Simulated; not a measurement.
Runs of the program on HfB. It takes space group Fm-3m (No. 225, cubic). The conventional cell has a = 4.620 Å, b = 4.620 Å, c = 4.620 Å, α = 90.00°, β = 90.00°, γ = 90.00°. Around Hf (site symmetry m-3m) lie 6 B at 2.31 Å. B (site symmetry m-3m) has 6 Hf at 2.31 Å as nearest neighbours.

```csv
task,level,potentials or basis,spin,cell,k mesh,cutoff (eV),smearing,points for each segment of the path,mesh quality,gap on the mesh (eV),pressure (GPa)
single point,revPBE+D3(BJ),built-in PAW,off,volume scaled by 0.88,10 × 10 × 10,420,methfessel-paxton 0.1 eV,-,not flagged,none,63.4
atomic charges,rPW86-PBE+rVV10,built-in PAW,"non-collinear, random start, SOC",as given,10 × 10 × 10,420,cold 0.1 eV,-,not flagged,none,30.9
band structure,PBEsol+D4,PseudoDojo stringent (PBEsol files),off,as given,10 × 10 × 10,1796,methfessel-paxton 0.1 eV,14,not flagged,none,(a)
density of states,HSE03,PseudoDojo standard (PBE files) with NC,off,as given,6 × 6 × 6,1116,fermi-dirac 0.025 eV,-,coarse,none,32.6
ladder of functionals,r2SCAN,built-in PAW,"SOC, no magnetisation",as given,10 × 10 × 10,500,methfessel-paxton 0.1 eV,-,not flagged,none,27.7
```

Problem. Estimate the missing entries.

Solution. (a) 20.3.

Caveats: some runs use coarse meshes; pairwise dispersion overbinds metals, which lowers pressure and volume (some runs); the PAW data sets come from PBE, with cores solved anew for the run's functional, which leaves a small shift of forces and pressure (some runs); the pressure on the cell as given is tens of GPa (some runs); the thresholds are loose for stress (some runs); so large a pressure means that the cell lies far from this level's equilibrium, or that cutoff or potentials fall short (some runs); the starting moments weren't kept (some runs); spin-orbit coupling is left out, which moves the levels of the heavy elements (some runs).

A k mesh can miss the band edges, and rows without SOC leave out spin-orbit coupling on Hf.

A gap of «none» marks a metal or a gap under the smearing width.

The runs don't all hold the same shells in valence.

Runs at the PBE level aren't shown here.

Run times: 5 timed runs behind this (inputs of 2 atoms) took 0.85 s to 3.2 min of wall time each (median 13 s), on one thread of AMD EPYC 7B13 (Zen 3) or AMD EPYC 9R45 (Zen 5). Among them: revPBE+D3(BJ) single point, 0.85 s; PBEsol+D4 band structure, 8.5 s. Launch command: `dft run input.yaml --threads 1 --pin off --max-ram 2560MiB --backend cpu --events-out ev --progress --plain --runs-dir out`. The times give a sense of scale, and aren't a controlled comparison. The hosts were shared, and the program was a development build.
